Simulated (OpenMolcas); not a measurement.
# Os⁴⁺ among point charges: CASSCF and CASPT2 levels and susceptibility, part 2 of 2

How does a field of 6 point charges split the states of Os⁴⁺, and what χT follows?

OpenMolcas 26.06; ANO-RCC-VDZP, DKH2, active space 4 electrons in 5 orbitals (5d), orbitals: per spin and parity. Surroundings: 6 point charges of -1 e arranged as a trigonal prism (D3h), 2.02 Å from the ion, with a polar angle of 55.0° against the regular 49.1°. Earlier steps stand in the parts before.

**7. CASPT2: IPEA 0.25, imaginary shift 0.1 (closed shells correlated: 4f 5s 5p)**

a.inp

```
>>> COPY JOB001 $Project.JobIph
&CASPT2
Multistate=5 1 2 3 4 5
NoMult
Frozen=23
IPEA=0.25
Imaginary=0.1
MaxIter=60
WThr=0.0 0.3 0.05
PrWF=0.5
NoMix
>>> COPY JOB002 $Project.JobIph
&CASPT2
Multistate=45 1 2 3 4 5 6 7 8 9 10 11 12 13 14 15 16 17 18 19 20 21 22
23 24 25 26 27 28 29 30 31 32 33 34 35 36 37 38 39 40 41 42 43 44 45
NoMult
Frozen=23
IPEA=0.25
Imaginary=0.1
MaxIter=60
WThr=0.0 0.3 0.05
PrWF=0.5
NoMix
>>> COPY JOB003 $Project.JobIph
&CASPT2
Multistate=50 1 2 3 4 5 6 7 8 9 10 11 12 13 14 15 16 17 18 19 20 21 22
23 24 25 26 27 28 29 30 31 32 33 34 35 36 37 38 39 40 41 42 43 44 45 46
47 48 49 50
NoMult
Frozen=23
IPEA=0.25
Imaginary=0.1
MaxIter=60
WThr=0.0 0.3 0.05
PrWF=0.5
NoMix
```

The log of the run:

```text
Orbital specifications:
      -----------------------

      Symmetry species                           1
                                                 a
      Frozen orbitals                           23
      Inactive orbitals                         11
      Active orbitals                            5
      Secondary orbitals                        29
      Deleted orbitals                           0
      Number of basis functions                 68
Type of calculation                        SS-CASPT2
      Fock operator                              state-specific
      IPEA shift                                 0.25
      Real shift                                 0.00
      Imaginary shift                            0.10
      The input orbitals will be transformed to quasi-canonical
Reference energy:      -17240.5708804576
      E2 (Non-variational):      -0.6771134061
      Shift correction:          -0.0000917536
      E2 (Variational):          -0.6772051598
      Total energy:          -17241.2480856174
      Residual norm:              0.0000000983
      Reference weight:           0.93724
      Contributions to the CASPT2 correlation energy
      Active & Virtual Only:         -0.0213276431
      One Inactive Excited:          -0.1496806670
      Two Inactive Excited:          -0.5061050960
Reference energy:      -17240.5708804186
      E2 (Non-variational):      -0.6771132479
      Shift correction:          -0.0000917504
      E2 (Variational):          -0.6772049983
      Total energy:          -17241.2480854169
      Residual norm:              0.0000000984
      Reference weight:           0.93724
      Contributions to the CASPT2 correlation energy
      Active & Virtual Only:         -0.0213276133
      One Inactive Excited:          -0.1496805711
      Two Inactive Excited:          -0.5061050634
::    CASPT2 Root  1     Total energy: -17241.24808562
::    CASPT2 Root  2     Total energy: -17241.24808542
::    CASPT2 Root  3     Total energy: -17241.23912228
::    CASPT2 Root  4     Total energy: -17241.23979667
::    CASPT2 Root  5     Total energy: -17241.23084669
Orbital specifications:
      -----------------------

      Symmetry species                           1
                                                 a
      Frozen orbitals                           23
      Inactive orbitals                         11
      Active orbitals                            5
      Secondary orbitals                        29
      Deleted orbitals                           0
      Number of basis functions                 68
Type of calculation                        SS-CASPT2
      Fock operator                              state-specific
      IPEA shift                                 0.25
      Real shift                                 0.00
      Imaginary shift                            0.10
      The input orbitals will be transformed to quasi-canonical
Reference energy:      -17240.5011131510
      E2 (Non-variational):      -0.6788213940
      Shift correction:          -0.0001023924
      E2 (Variational):          -0.6789237864
      Total energy:          -17241.1800369374
      Residual norm:              0.0000006475
      Reference weight:           0.93635
      Contributions to the CASPT2 correlation energy
      Active & Virtual Only:         -0.0239751409
      One Inactive Excited:          -0.1475218388
      Two Inactive Excited:          -0.5073244143
Reference energy:      -17240.4920154126
      E2 (Non-variational):      -0.6802120938
      Shift correction:          -0.0001075928
      E2 (Variational):          -0.6803196866
      Total energy:          -17241.1723350992
      Residual norm:              0.0000000814
      Reference weight:           0.93570
      Contributions to the CASPT2 correlation energy
      Active & Virtual Only:         -0.0229123552
      One Inactive Excited:          -0.1514491066
      Two Inactive Excited:          -0.5058506320
::    CASPT2 Root  1     Total energy: -17241.18003694
::    CASPT2 Root  2     Total energy: -17241.17233510
::    CASPT2 Root  3     Total energy: -17241.17236244
::    CASPT2 Root  4     Total energy: -17241.17177174
::    CASPT2 Root  5     Total energy: -17241.17177223
::    CASPT2 Root  6     Total energy: -17241.17050860
::    CASPT2 Root  7     Total energy: -17241.17040107
::    CASPT2 Root  8     Total energy: -17241.16594632
::    CASPT2 Root  9     Total energy: -17241.16596181
::    CASPT2 Root 10     Total energy: -17241.16714945
::    CASPT2 Root 11     Total energy: -17241.16714735
::    CASPT2 Root 12     Total energy: -17241.15767229
::    CASPT2 Root 13     Total energy: -17241.15774098
::    CASPT2 Root 14     Total energy: -17241.15808592
::    CASPT2 Root 15     Total energy: -17241.15750277
::    CASPT2 Root 16     Total energy: -17241.15730590
::    CASPT2 Root 17     Total energy: -17241.15767795
::    CASPT2 Root 18     Total energy: -17241.15767641
::    CASPT2 Root 19     Total energy: -17241.15396432
::    CASPT2 Root 20     Total energy: -17241.15399262
::    CASPT2 Root 21     Total energy: -17241.15368684
::    CASPT2 Root 22     Total energy: -17241.15024224
::    CASPT2 Root 23     Total energy: -17241.15020873
::    CASPT2 Root 24     Total energy: -17241.14328611
::    CASPT2 Root 25     Total energy: -17241.14311319
::    CASPT2 Root 26     Total energy: -17241.14219002
::    CASPT2 Root 27     Total energy: -17241.14228097
::    CASPT2 Root 28     Total energy: -17241.14189950
::    CASPT2 Root 29     Total energy: -17241.13739409
::    CASPT2 Root 30     Total energy: -17241.13738961
Orbital specifications:
      -----------------------

      Symmetry species                           1
                                                 a
      Frozen orbitals                           23
      Inactive orbitals                         11
      Active orbitals                            5
      Secondary orbitals                        29
      Deleted orbitals                           0
      Number of basis functions                 68
Type of calculation                        SS-CASPT2
      Fock operator                              state-specific
      IPEA shift                                 0.25
      Real shift                                 0.00
      Imaginary shift                            0.10
      The input orbitals will be transformed to quasi-canonical
Reference energy:      -17240.4640908373
      E2 (Non-variational):      -0.6797870582
      Shift correction:          -0.0000957317
      E2 (Variational):          -0.6798827899
      Total energy:          -17241.1439736272
      Residual norm:              0.0000004112
      Reference weight:           0.93658
      Contributions to the CASPT2 correlation energy
      Active & Virtual Only:         -0.0227533123
      One Inactive Excited:          -0.1509391560
      Two Inactive Excited:          -0.5060945899
Reference energy:      -17240.4640908373
      E2 (Non-variational):      -0.6797935579
      Shift correction:          -0.0000959191
      E2 (Variational):          -0.6798894771
      Total energy:          -17241.1439803143
      Residual norm:              0.0000004124
      Reference weight:           0.93657
      Contributions to the CASPT2 correlation energy
      Active & Virtual Only:         -0.0228517132
      One Inactive Excited:          -0.1508511782
      Two Inactive Excited:          -0.5060906666
::    CASPT2 Root  1     Total energy: -17241.14397363
::    CASPT2 Root  2     Total energy: -17241.14398031
::    CASPT2 Root  3     Total energy: -17241.14021640
::    CASPT2 Root  4     Total energy: -17241.13410909
::    CASPT2 Root  5     Total energy: -17241.13399852
::    CASPT2 Root  6     Total energy: -17241.13278859
::    CASPT2 Root  7     Total energy: -17241.13278765
::    CASPT2 Root  8     Total energy: -17241.13228435
::    CASPT2 Root  9     Total energy: -17241.13227989
::    CASPT2 Root 10     Total energy: -17241.12501962
::    CASPT2 Root 11     Total energy: -17241.12497882
::    CASPT2 Root 12     Total energy: -17241.12014450
::    CASPT2 Root 13     Total energy: -17241.12011123
::    CASPT2 Root 14     Total energy: -17241.11811204
::    CASPT2 Root 15     Total energy: -17241.11811261
::    CASPT2 Root 16     Total energy: -17241.11444805
::    CASPT2 Root 17     Total energy: -17241.11459487
::    CASPT2 Root 18     Total energy: -17241.11489914
::    CASPT2 Root 19     Total energy: -17241.11730321
::    CASPT2 Root 20     Total energy: -17241.11744405
::    CASPT2 Root 21     Total energy: -17241.11066909
::    CASPT2 Root 22     Total energy: -17241.11051423
::    CASPT2 Root 23     Total energy: -17241.10953830
::    CASPT2 Root 24     Total energy: -17241.10954142
::    CASPT2 Root 25     Total energy: -17241.10282534
::    CASPT2 Root 26     Total energy: -17241.10137208
::    CASPT2 Root 27     Total energy: -17241.10126310
::    CASPT2 Root 28     Total energy: -17241.08755218
::    CASPT2 Root 29     Total energy: -17241.08120184
::    CASPT2 Root 30     Total energy: -17241.08126767
```

Time for this run: 36 s (1 thread of Arm Neoverse V1, shared host).

SS-CASPT2: lowest energy less the reference's lowest, -0.6772 hartree; reference weights 0.920 to 0.937.

Spin-free states, with their symmetry labels:

```csv
state,degeneracy,E (cm-1),free-ion L (%)
5E,2,0,D (100)
5E,2,1893,D (100)
5A1,1,3783,D (100)
3A2,1,14935,H (63)
3E,2,16622,H (87)
3E,2,16749,H (100)
3A2,1,17026,H (52)
3A1,1,17050,H (52)
3E,2,17764,P (59)
3E,2,18026,H (83)
3A2,1,19753,H (37)
3E,2,19836,H (96)
3E,2,19842,F (50)
3A1,1,19881,G (85)
3A2,1,19924,G (84)
3E,2,20654,G (57)
3A2,1,20718,P (57)
3E,2,21478,F (65)
1E,2,22849,I (68)
3A2,1,23001,F (54)
3A1,1,23039,F (54)
3E,2,23231,G (96)
3A1,1,23305,G (98)
1A1,1,23675,G (73)
```

With spin-orbit coupling:

```csv
E (cm-1),Degeneracy,Label,2S+1,g
0,1,A1,5,
4770,2,E,5,0.00 0.00 3.12
4920,1,A2,5,
8460,2,E,5,0.00 0.00 3.72
9030,2,E,5,0.00 0.00 5.61
9770,1,A1,5,
11640,1,A2,5,
11760,1,A1,5,
11760,1,A2,5,
12410,2,E,5,0.00 0.00 1.34
13330,2,E,5,0.00 0.00 4.87
14590,1,A1,5,
14600,1,A2,5,
14740,2,E,5,0.00 0.00 10.95
14860,2,E,5,0.00 0.00 6.65
15010,1,A1,5,
15100,2,E,5,0.00 0.00 3.39
19660,1,A1,3,
22210,2,E,3,0.00 0.00 7.75
22430,2,E,3,0.00 0.00 2.06
22640,2,E,3,0.00 0.00 3.63
23300,1,A1,3,
23310,1,A1,3,
23320,1,A2,3,
```

Powder χT (cm³ K/mol): 0.00 at 2 K, 0.00 at 5 K, 0.00 at 10 K, 0.00 at 20 K, 0.01 at 50 K, 0.02 at 100 K, 0.03 at 150 K, 0.03 at 200 K, 0.04 at 250 K, 0.05 at 300 K.

**8. The methods side by side**

A. CASSCF
B. SS-CASPT2, IPEA 0.25, imaginary shift 0.1 (closed shells correlated: 4f 5s 5p)

```
method  ground state  first state of that spin (cm-1)  first gap with spin-orbit (cm-1)  χT at 300 K
     A            5E                          5E 1910                            4377.2         0.06
     B            5E                          5E 1893                            4771.7         0.05
```

**9. What came out**

This closing draws on all 2 parts.

| quantity | value |
| --- | --- |
| method | SS-CASPT2, IPEA 0.25, imaginary shift 0.1 (closed shells correlated: 4f 5s 5p) |
| spin-free ground state | 5E, 2-fold in its orbital part |
| first state of the same spin within the active space | 5E at 1890 cm⁻¹ |
| lowest level | 1-fold A1 |
| next level | 4771.7 cm⁻¹ |
| χT at 300 K | 0.05 cm³ K/mol |
| effective moment at 300 K | 0.65 μB |

Cost by method:

```csv
method,time of its own steps,time with the reference
A. CASSCF,31 s,31 s
"B. SS-CASPT2, IPEA 0.25, imaginary shift 0.1, +4f 5s 5p",36 s,67 s
```

Times are of one thread on a shared host.

What this shows: The spin-free ground state (5E) comes to 100 % from free-ion D terms and keeps the highest spin of the shell. χT at 300 K is 0.05, against 3.01 cm³ K/mol for the spin alone, so spin-orbit coupling lowers it. An active space of the d shell alone favours high spin; real ions in strong fields can be low spin. CASPT2 does not keep the components of a term degenerate, and the means are used. The field of point charges can differ much from that of real complexes. With metal d orbitals alone active, the gaps between spin states are rough; where two lie within a few thousand cm-1, their order is open. This is an electrostatic model: the charges have no orbitals.
